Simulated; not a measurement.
# V3As: sliding across a plane

The task, for V3As: slide the crystal rigidly across a (1 0 0) plane.

Program: an electronic-structure code. Level of theory: DFT PBE, scalar-relativistic, plane waves, PAW. These are calculated values, not measurements.

2 further runs of the same task are left out: 2 set aside as unsound or not needed.

### 1 The structure to begin with

The structure is cubic, space group Pm-3n (No. 223). Conventional cell: a = 4.730 Å, b = 4.730 Å, c = 4.730 Å, α = 90.00°, β = 90.00°, γ = 90.00°. V (site symmetry -4m2) is surrounded by 2 V at 2.36 Å and 4 As at 2.64 Å. As (site symmetry m-3) is surrounded by 12 V at 2.64 Å.

Structure file:

```
V As
1.0
     0.00000   -4.72995    0.00000
     0.00000    0.00000   -4.72995
     9.45989    0.00000    0.00000
V As
12 4
Direct
  0.75000 0.00000 0.25000
  0.75000 0.00000 0.75000
  0.25000 0.00000 0.25000
  0.25000 0.00000 0.75000
  0.00000 0.50000 0.12500
  0.00000 0.50000 0.62500
  0.00000 0.50000 0.37500
  0.00000 0.50000 0.87500
  0.50000 0.75000 0.00000
  0.50000 0.75000 0.50000
  0.50000 0.25000 0.00000
  0.50000 0.25000 0.50000
  0.50000 0.50000 0.25000
  0.50000 0.50000 0.75000
  0.00000 0.00000 0.50000
  0.00000 0.00000 0.00000
```

It goes back to an entry of the Materials Project, which need not be the stable form.

It is built from the cell relaxed beforehand with the same method (13.23 Å³/atom).

### 2 The reference: the undisturbed cell on the scan's mesh

File input.yaml:

```yaml
crystal:
  lattice:
    - [0.0, -4.7299473264, 0.0]
    - [0.0, 0.0, -4.7299473264]
    - [9.4598946527, 0.0, 0.0]
  atoms:
    - { symbol: V, position: [0.75, 1.0, 0.25] }
    - { symbol: V, position: [0.75, 1.0, 0.75] }
    - { symbol: V, position: [0.25, 0.0, 0.25] }
    - { symbol: V, position: [0.25, 0.0, 0.75] }
    - { symbol: V, position: [1.0, 0.5, 0.125] }
    - { symbol: V, position: [1.0, 0.5, 0.625] }
    - { symbol: V, position: [0.0, 0.5, 0.375] }
    - { symbol: V, position: [0.0, 0.5, 0.875] }
    - { symbol: V, position: [0.5, 0.75, 0.0] }
    - { symbol: V, position: [0.5, 0.75, 0.5] }
    - { symbol: V, position: [0.5, 0.25, 0.0] }
    - { symbol: V, position: [0.5, 0.25, 0.5] }
    - { symbol: As, position: [0.5, 0.5, 0.25] }
    - { symbol: As, position: [0.5, 0.5, 0.75] }
    - { symbol: As, position: [1.0, 1.0, 0.5] }
    - { symbol: As, position: [1.0, 1.0, 0.0] }
basis:
  ecutwfc: 420
kpoints:
  mp_grid: { grid: [8, 8, 4] }
hamiltonian:
  xc: pbe
scf:
  occupations: { method: gaussian, width: 0.15 }
output:
  forces: true
  stress: true
  eigenvalues: true
  write_density: true
  write_potential: true
  elf: true
  volumetric_format: npy
```

The run is started by

```console
$ dft run input.yaml --threads 2 --pin off --max-ram 5120MiB --backend cpu --events-out ev --progress --plain --runs-dir out
```

Log:

```text
Warning: RAYON_NUM_THREADS=2 ignored (pool sized by the plan → 2); use --threads N
Engine: dft, aarch64-unknown-linux-gnu
Pseudopotentials: kind: paw
Pseudopotential: V, paw, valence charge 13, recommended cutoff 420 eV (normal), V.paw
Pseudopotential: As, paw, valence charge 15, recommended cutoff 420 eV (normal), As.paw
Functional definition: PBE
  parameter kappa = 0.804
  parameter beta = 0.06672455060314922
  exchange = pbe_x(kappa = kappa, mu = beta*pi^2/3)
  correlation = pbe_c(beta = beta)
Crystal: 16 atoms, lattice volume = 211.641 Å³
Basis set: ecut = 420 eV, 4191 PW (Γ), exchange–correlation on 64×64×128 points (8 copies of the dense FFT grid, shifted against one another)
Bands: 130, of which v1, the nominal top of the filled ones, is band 108 counted from 1 (107 counted from 0)
Symmetry: 32 space group operations
Space group: Pm-3n (ITA 223), of the structure as read, at distance tolerance 6.0e-5 Å
k-points: 45 of 256
Non-local potential: V, projectors of the file, l = 0: 3, l = 1: 2, l = 2: 3, l = 3: 1
Non-local potential: As, projectors of the file, l = 0: 2, l = 1: 2, l = 2: 3, l = 3: 1
PAW form: soft (Blöchl's): semilocal exchange-correlation on the pseudo side does not see the compensation charge
PAW one-centre angular grid: V, 590 points (default); XC on 64 Gauss nodes
PAW one-centre angular grid: As, 590 points (default); XC on 64 Gauss nodes
Initial density: superposition of atomic densities (neutral atoms: chi_scale 0, normalization atom), corrected by the library's trained network
Initial wavefunctions: pseudopotential atomic-orbital guess
Functional: x = pbe(κ = 0.804, μ = 0.2195149727645171), c = pbe(β = 0.06672455060314922)
SCF iter   1: F=—  HF=-54380.751863 eV  |F-HF|=—  |Δ(HF+E_count)|=         —  Δρ=4.10e-3  dr2=2.53e-2  ethr=1.77e-3  ⟨swp⟩=5.3  Hψ=18372  notcnv=0
preconditioner: auto → Kerker (q_TF=auto, 2.738 Å⁻¹)  [metal: Δε(μ)=0.035 eV  Ē_g=4.994 eV  σ=0.150 eV  W_gap=0.13  n_scr=60 (ndim 8)  ℏωp=22.8 eV  f_vac=0.000  D(μ)=8.12/eV (n_scr^D=54)]
SCF iter   2: F=—  HF=-54380.747839 eV  |F-HF|=—  |Δ(HF+E_count)|=   4.02e-3  Δρ=2.30e-3  dr2=8.69e-3  ethr=1.17e-5  ⟨swp⟩=2.0  Hψ=7856  notcnv=0
SCF iter   3: F=—  HF=-54380.746131 eV  |F-HF|=—  |Δ(HF+E_count)|=   1.71e-3  Δρ=5.26e-4  dr2=4.49e-4  ethr=4.02e-6  ⟨swp⟩=2.0  Hψ=6663  notcnv=0
SCF iter   4: F=—  HF=-54380.746037 eV  |F-HF|=—  |Δ(HF+E_count)|=   9.46e-5  Δρ=1.59e-4  dr2=4.83e-5  ethr=2.08e-7  ⟨swp⟩=2.1  Hψ=8431  notcnv=0
SCF iter   5: F=—  HF=-54380.747618 eV  |F-HF|=—  |Δ(HF+E_count)|=   1.58e-3  Δρ=5.57e-5  dr2=4.38e-6  ethr=2.24e-8  ⟨swp⟩=2.0  Hψ=8007  notcnv=0
SCF iter   6: F=—  HF=-54380.747616 eV  |F-HF|=—  |Δ(HF+E_count)|=   2.00e-6  Δρ=1.92e-5  dr2=6.62e-7  ethr=2.03e-9  ⟨swp⟩=2.0  Hψ=6910  notcnv=0
SCF iter   7: F=—  HF=-54380.747616 eV  |F-HF|=—  |Δ(HF+E_count)|=   7.79e-8  Δρ=9.45e-6  dr2=1.02e-7  ethr=4.63e-11  ⟨swp⟩=11.0  Hψ=42167  notcnv=0
SCF iter   8: F=-54380.747616 eV  HF=-54380.747616 eV  |F-HF|=7.28e-11  |Δ(HF+E_count)|=   1.39e-8  Δρ=1.32e-6  dr2=2.00e-9  ethr=4.63e-11  ⟨swp⟩=6.7  Hψ=28031  notcnv=0
SCF 1 converged in 8 iterations: F = -54380.747616 eV  dr2 = 2.00e-9
SCF converged after 8 iterations
Free energy (F): -54380.747616 eV
Harris-Foulkes:  -54380.747616 eV  (|F-HF|=7.28e-11)
Internal energy: -54380.654583 eV  (E = F + TS)
E sigma→0 (E₀):  -54380.701100 eV
Entropy (-TS):   -0.093034 eV (-5.815 meV/atom)
Fermi energy:    17.756937 eV
--- Per-component energies (eV) ---
  E_band       = -2113.518520
  E_kinetic    = 4480.850577
  E_local      = -15225.129427  (includes V_loc(G=0)·N_el)
  E_nonlocal   = -3214.250011
  E_hartree    = 7820.884076
  E_xc         = -1893.135011
  E_vxc        = -2317.423874  (∫ρ·V_xc dr)
  E_paw        = -20714.522787  (= ΣΔE_a)
  E_vpaw       = -1479.337622  (= ΣTr[D̂ρ^β])
  E_aug_tail   = 0.003001  (compensation charges beyond the density's cutoff)
  E_ewald      = -25635.355000
  E_smearing   = -0.093034  (= −TS)
  E_closure    = 0.000000  (closes the sum)
  Σ components = -54380.747616   (vs F -54380.747616, Δ=0.00e0)
--- Forces (eV/Å), atoms counted from 1 ---
  atom   1  V     -0.00000000     0.00000138     0.00000000
  atom   2  V     -0.00000000     0.00000138     0.00000000
  atom   3  V      0.00000000    -0.00000138    -0.00000000
  atom   4  V      0.00000000    -0.00000138    -0.00000000
  atom   5  V      0.00000000     0.00000000     0.00000000
  atom   6  V      0.00000000     0.00000000     0.00000000
  atom   7  V     -0.00000000    -0.00000000    -0.00000000
  atom   8  V     -0.00000000    -0.00000000    -0.00000000
  atom   9  V     -0.00000000    -0.00000000    -0.00000138
  atom  10  V     -0.00000000    -0.00000000    -0.00000138
  atom  11  V      0.00000000     0.00000000     0.00000138
  atom  12  V      0.00000000     0.00000000     0.00000138
  atom  13  As     0.00000000     0.00000000    -0.00000000
  atom  14  As     0.00000000     0.00000000    -0.00000000
  atom  15  As     0.00000000     0.00000000     0.00000000
  atom  16  As     0.00000000     0.00000000    -0.00000000
  max |Σ_I F_I| component: 4.99e-17 eV/Å
--- Stress (GPa, compression-positive) ---
        0.016957      -0.000000      -0.000000
       -0.000000       0.016969       0.000000
       -0.000000       0.000000       0.016969
  P = ⅓ Tr σ = 0.0170 GPa (0.170 kbar)
--- Band table (eV; the first three rows and the last of 45) ---
  k-point 0: bands = ["-46.1423", "-46.0989", "-46.0989", "-46.0696", "-46.0696", "-45.9763", "-45.9763", "-45.8666", "-45.8666", "-45.8666", "-45.8666", "-45.8666", "-20.6095", "-20.6095", "-20.5806", "-20.5806", "-20.4881", "-20.0906", "-20.0906", "-20.0906", "-20.0851", "-20.0851", "-19.9470", "-19.9470", "-19.9134", "-19.9134", "-19.8611", "-19.8611", "-19.8216", "-19.8216", "-19.8216", "-19.7983", "-19.7983", "-19.7983", "-19.7770", "-19.7770", "-19.7626", "-19.7626", "-19.7324", "-19.7323", "-19.7323", "-19.7265", "-19.7265", "-19.2388", "-19.2388", "-19.2369", "-19.2369", "-19.2369", "-18.2391", "-18.2391", "-18.2353", "-18.2353", "-18.2315", "-18.2315", "-18.2309", "-18.2309", "-18.2303", "-18.2303", "-18.2245", "-18.2245", "-18.2245", "-18.2231", "-18.2231", "-18.2230", "-18.2230", "-18.2214", "-18.2214", "-18.2214", "4.8003", "5.6209", "5.6209", "6.1108", "12.1143", "12.1143", "12.8269", "12.8269", "12.8269", "12.9601", "12.9601", "13.4493", "13.4493", "13.4493", "13.7213", "13.7213", "15.0162", "15.0162", "15.5500", "15.5500", "15.5500", "15.6530", "15.8037", "15.8037", "15.8553", "15.8553", "16.3923", "16.3923", "16.5534", "16.6883", "16.6883", "16.8269", "16.8269", "16.9394", "16.9394", "16.9394", "17.0309", "17.0309", "17.5274", "17.5274", "18.7580", "18.7580", "18.7922", "19.3816", "19.3816", "19.5067", "19.5067", "19.5067", "19.6917", "19.6917", "19.7159", "19.7159", "19.8814", "19.8814", "20.1656", "20.1656", "20.4009", "20.4009", "20.4009", "20.4393", "20.4393", "20.4483"]
  k-point 1: bands = ["-46.1378", "-46.1124", "-46.0870", "-46.0716", "-46.0638", "-46.0154", "-45.9353", "-45.8752", "-45.8666", "-45.8666", "-45.8666", "-45.8666", "-20.6074", "-20.5921", "-20.5841", "-20.5687", "-20.4706", "-20.1680", "-20.0897", "-20.0897", "-20.0858", "-20.0858", "-20.0780", "-19.9952", "-19.8881", "-19.8595", "-19.8595", "-19.8369", "-19.8369", "-19.8182", "-19.8097", "-19.7941", "-19.7796", "-19.7796", "-19.7599", "-19.7587", "-19.7587", "-19.7358", "-19.7356", "-19.7356", "-19.7325", "-19.7325", "-19.6628", "-19.2905", "-19.2385", "-19.2385", "-19.2372", "-19.2372", "-18.2387", "-18.2380", "-18.2365", "-18.2349", "-18.2315", "-18.2313", "-18.2309", "-18.2303", "-18.2298", "-18.2298", "-18.2251", "-18.2251", "-18.2244", "-18.2236", "-18.2230", "-18.2230", "-18.2224", "-18.2220", "-18.2220", "-18.2215", "4.8699", "5.3356", "5.8558", "6.0876", "12.2092", "12.2848", "12.7391", "12.8570", "12.8570", "12.9513", "12.9513", "13.1834", "13.4684", "13.4684", "13.6582", "13.6582", "14.9412", "15.2110", "15.4294", "15.5804", "15.5804", "15.6796", "15.7565", "15.7565", "15.7768", "15.9409", "16.0563", "16.4305", "16.5772", "16.7348", "16.7672", "16.7672", "16.8949", "16.9365", "16.9365", "16.9386", "17.0635", "17.3769", "17.5353", "17.5471", "18.4803", "19.0236", "19.3428", "19.3428", "19.3445", "19.3934", "19.4605", "19.4605", "19.7322", "19.7648", "19.7973", "19.8390", "19.8390", "20.0340", "20.0533", "20.0888", "20.1688", "20.3188", "20.3188", "20.3757", "20.4007", "20.4007"]
  k-point 2: bands = ["-46.1264", "-46.1264", "-46.0777", "-46.0777", "-46.0457", "-46.0457", "-45.8995", "-45.8995", "-45.8666", "-45.8666", "-45.8666", "-45.8666", "-20.6013", "-20.6013", "-20.5628", "-20.5628", "-20.3669", "-20.3669", "-20.0876", "-20.0876", "-20.0876", "-20.0876", "-20.0438", "-20.0438", "-19.8523", "-19.8523", "-19.8523", "-19.8523", "-19.8414", "-19.8414", "-19.8086", "-19.8086", "-19.7578", "-19.7578", "-19.7578", "-19.7578", "-19.7454", "-19.7454", "-19.7415", "-19.7415", "-19.7415", "-19.7415", "-19.4413", "-19.4413", "-19.2379", "-19.2379", "-19.2379", "-19.2379", "-18.2377", "-18.2377", "-18.2360", "-18.2360", "-18.2315", "-18.2315", "-18.2308", "-18.2308", "-18.2272", "-18.2272", "-18.2272", "-18.2272", "-18.2241", "-18.2241", "-18.2227", "-18.2227", "-18.2227", "-18.2227", "-18.2219", "-18.2219", "5.0633", "5.0633", "6.0092", "6.0092", "12.4841", "12.4841", "12.6878", "12.6878", "12.9154", "12.9154", "12.9154", "12.9154", "13.5410", "13.5410", "13.5410", "13.5410", "15.0337", "15.0337", "15.6597", "15.6597", "15.6610", "15.6610", "15.6610", "15.6610", "15.8719", "15.8719", "15.9954", "15.9954", "16.6432", "16.6432", "16.8890", "16.8890", "16.8890", "16.8890", "16.9291", "16.9291", "17.4950", "17.4950", "17.5118", "17.5118", "18.7523", "18.7523", "19.3685", "19.3685", "19.3685", "19.3685", "19.5989", "19.5989", "19.8508", "19.8508", "19.9393", "19.9393", "20.0521", "20.0521", "20.0995", "20.0995", "20.0995", "20.0995", "20.2159", "20.2159", "20.2517", "20.2517"]
  k-point 44: bands = ["-46.0611", "-46.0611", "-45.9986", "-45.9986", "-45.9814", "-45.9814", "-45.9814", "-45.9814", "-45.9641", "-45.9641", "-45.9004", "-45.9004", "-20.3998", "-20.3998", "-20.0400", "-20.0400", "-20.0400", "-20.0400", "-19.9976", "-19.9976", "-19.9683", "-19.9683", "-19.9683", "-19.9683", "-19.9667", "-19.9667", "-19.8918", "-19.8918", "-19.8572", "-19.8572", "-19.8491", "-19.8491", "-19.8491", "-19.8491", "-19.8029", "-19.8029", "-19.7809", "-19.7809", "-19.7809", "-19.7809", "-19.7375", "-19.7375", "-19.7375", "-19.7375", "-19.7346", "-19.7346", "-19.4384", "-19.4384", "-18.2329", "-18.2329", "-18.2329", "-18.2329", "-18.2322", "-18.2322", "-18.2297", "-18.2297", "-18.2297", "-18.2297", "-18.2285", "-18.2285", "-18.2285", "-18.2285", "-18.2281", "-18.2281", "-18.2281", "-18.2281", "-18.2244", "-18.2244", "5.9451", "5.9451", "5.9451", "5.9451", "11.6887", "11.6887", "11.8963", "11.8963", "13.1334", "13.1334", "13.1334", "13.1334", "13.6000", "13.6000", "13.7170", "13.7170", "15.7059", "15.7059", "15.7059", "15.7059", "15.7796", "15.7796", "15.9238", "15.9238", "16.5421", "16.5421", "16.7438", "16.7438", "17.1623", "17.1623", "17.3452", "17.3452", "17.5300", "17.5300", "17.5300", "17.5300", "17.6320", "17.6320", "17.6320", "17.6320", "17.7233", "17.7233", "17.9736", "17.9736", "17.9736", "17.9736", "18.0859", "18.0859", "19.0654", "19.0654", "19.2565", "19.2565", "19.4347", "19.4347", "19.4347", "19.4347", "19.5701", "19.5701", "19.8805", "19.8805", "19.9416", "19.9416"]
```

Run time: 59 s. Hardware: 2 threads of Arm Neoverse V1, shared host; peak memory 1.2 GiB.

Density in a lattice plane of the grid's cell (edges 4.73 and 9.46 Å, at 0.000 of the third edge), which holds V and As.

Ten even steps from '0' (0.24 e/Å³) to '9' (34.03 e/Å³):
```
200000000000
000000000000
000000000000
000100000100
002420002420
000100000100
000000000000
000000000000
200000000000
930000000003
200000000000
000000000000
000000000000
000100000100
002420002420
000100000100
000000000000
000000000000
200000000000
930000000003
```
Columns run along the first of these edges and rows up along the second, over one cell in 12 and 20 even steps from the bottom left corner. Atoms in the plane (fractional): V at (0.75, 0.25), V at (0.75, 0.75), V at (0.25, 0.25), V at (0.25, 0.75), As at (0.00, 0.50), As at (0.00, 0.00).

ELF in the same plane.

Ten even steps from ' ' (0.10) to '@' (0.76):
```
--++####==------==####++
####++====******====++##
==..      --**--      ..
::..##@@**..--..**@@##..
::==@@%%@@==::==@@%%@@==
::..##@@**..--..**@@##..
==..      --**--      ..
####++====******====++##
--++####==------==####++
::..####--::::::--####..
--++####==------==####++
####++====******====++##
==..      --**--      ..
::..##@@**..--..**@@##..
::==@@%%@@==::==@@%%@@==
::..##@@**..--..**@@##..
==..      --**--      ..
####++====******====++##
--++####==------==####++
::..####--::::::--####..
```
Columns run along the first of these edges and rows up along the second, over one cell in 12 and 20 even steps from the bottom left corner. Atoms in the plane (fractional): V at (0.75, 0.25), V at (0.75, 0.75), V at (0.25, 0.25), V at (0.25, 0.75), As at (0.00, 0.50), As at (0.00, 0.00).

Both are smooth fields of the valence electrons: close to the nuclei they are not physical.

The highest ELF values outside the cores: 0.62 in the shell around As, 1.0 Å from As; 0.61 between the atoms, 1.7 Å from V.

The cell is repeated 2 times, 16 atoms in all. Reference values: F = -54380.7476 eV; pressure 0.02 GPa; largest force 0.000 eV/Å; gap on the mesh none (metal).

### 3 The same system, input altered

input.yaml, as its differences from that of step 2:

```diff
@@ -30,9 +30,7 @@
   occupations: { method: gaussian, width: 0.15 }
+  initial_density: { chi_scale: 0.1 }
 output:
   forces: true
+  eigenvalues: true
   stress: true
-  eigenvalues: true
-  write_density: true
-  write_potential: true
-  elf: true
-  volumetric_format: npy
+total_charge: -1
```

The run is started by

```console
$ dft run input.yaml --threads 2 --pin off --max-ram 5120MiB --backend cpu --events-out ev --progress --plain --runs-dir out
```

Log, cut to the lines that bear on the results:

```text
Warning: RAYON_NUM_THREADS=2 ignored (pool sized by the plan → 2); use --threads N
[...]
[... 4 set-up lines as earlier in the session ...]
[...]
Crystal: 16 atoms, lattice volume = 211.641 Å³
Basis set: ecut = 420 eV, 4191 PW (Γ), exchange–correlation on 64×64×128 points (8 copies of the dense FFT grid, shifted against one another)
Bands: 131, of which v1, the nominal top of the filled ones, is band 109 counted from 1 (108 counted from 0)
[... 2 set-up lines as earlier in the session ...]
k-points: 45 of 256
[...]
SCF iter   1: F=—  HF=-54371.093163 eV  |F-HF|=—  |Δ(HF+E_count)|=         —  Δρ=7.61e-2  dr2=2.13e1  ethr=3.10e-3  ⟨swp⟩=5.2  Hψ=18154  notcnv=0
[...]
SCF converged after 9 iterations
Free energy (F): -54362.898902 eV
[...]
E sigma→0 (E₀):  -54362.864350 eV
Entropy (-TS):   -0.069105 eV (-4.319 meV/atom)
Fermi energy:    17.949777 eV
[...]
--- Forces (eV/Å), atoms counted from 1 ---
  atom   1  V     -0.00000000    -0.00000137     0.00000000
  atom   2  V     -0.00000000    -0.00000137     0.00000000
  atom   3  V      0.00000000     0.00000137    -0.00000000
  atom   4  V      0.00000000     0.00000137    -0.00000000
  atom   5  V      0.00000000     0.00000000     0.00000000
  atom   6  V      0.00000000     0.00000000     0.00000000
  atom   7  V     -0.00000000    -0.00000000    -0.00000000
  atom   8  V      0.00000000    -0.00000000    -0.00000000
[...]
--- Stress (GPa, compression-positive) ---
       -5.689211      -0.000000      -0.000000
       -0.000000      -5.689349       0.000000
       -0.000000       0.000000      -5.689349
  P = ⅓ Tr σ = -5.6893 GPa (-56.893 kbar)
--- Band table (eV; the first three rows and the last of 45) ---
[...]
```

Wall time 43 s (2 threads of Arm Neoverse V1, shared host); peak memory 1.2 GiB.

### 4 Can this result be trusted?

This run ends as converged. That alone doesn't make the input a sound one.

In the input, total_charge is -1. The typed charge changes the electron count, so this is no longer the system that was meant.

The way back: delete total_charge (the default then holds).

| run | ending | energy change | pressure (GPa) | gap (eV) | force (eV/Å) | cycles | time |
| --- | --- | --- | --- | --- | --- | --- | --- |
| step 2 | converged | - | 0.0 | 0.00 | 0.00 | 8 | 59 s |
| altered | converged | not comparable | -5.7 | 0.00 | 0.00 | 9 | 43 s |

Total energies don't compare across a change of charge; the pressure goes from 0.0 to -5.7 GPa. A charged periodic cell is neutralised by a uniform background, so its energy and pressure also depend on the cell's size.

### 5 Next: sliding across a plane

The cut lies on the cell's a–b face, a (1 0 0) plane of area 22.37 Å², between layers 1.18 Å apart (As, V below, V above); the cell is 9.5 Å thick. Vector c is tilted by f times 1·a − 1·b (length 6.689 Å) with the atoms' Cartesian places fixed: one unrelaxed fault per cell.

(Continued in part 2 of 2.)
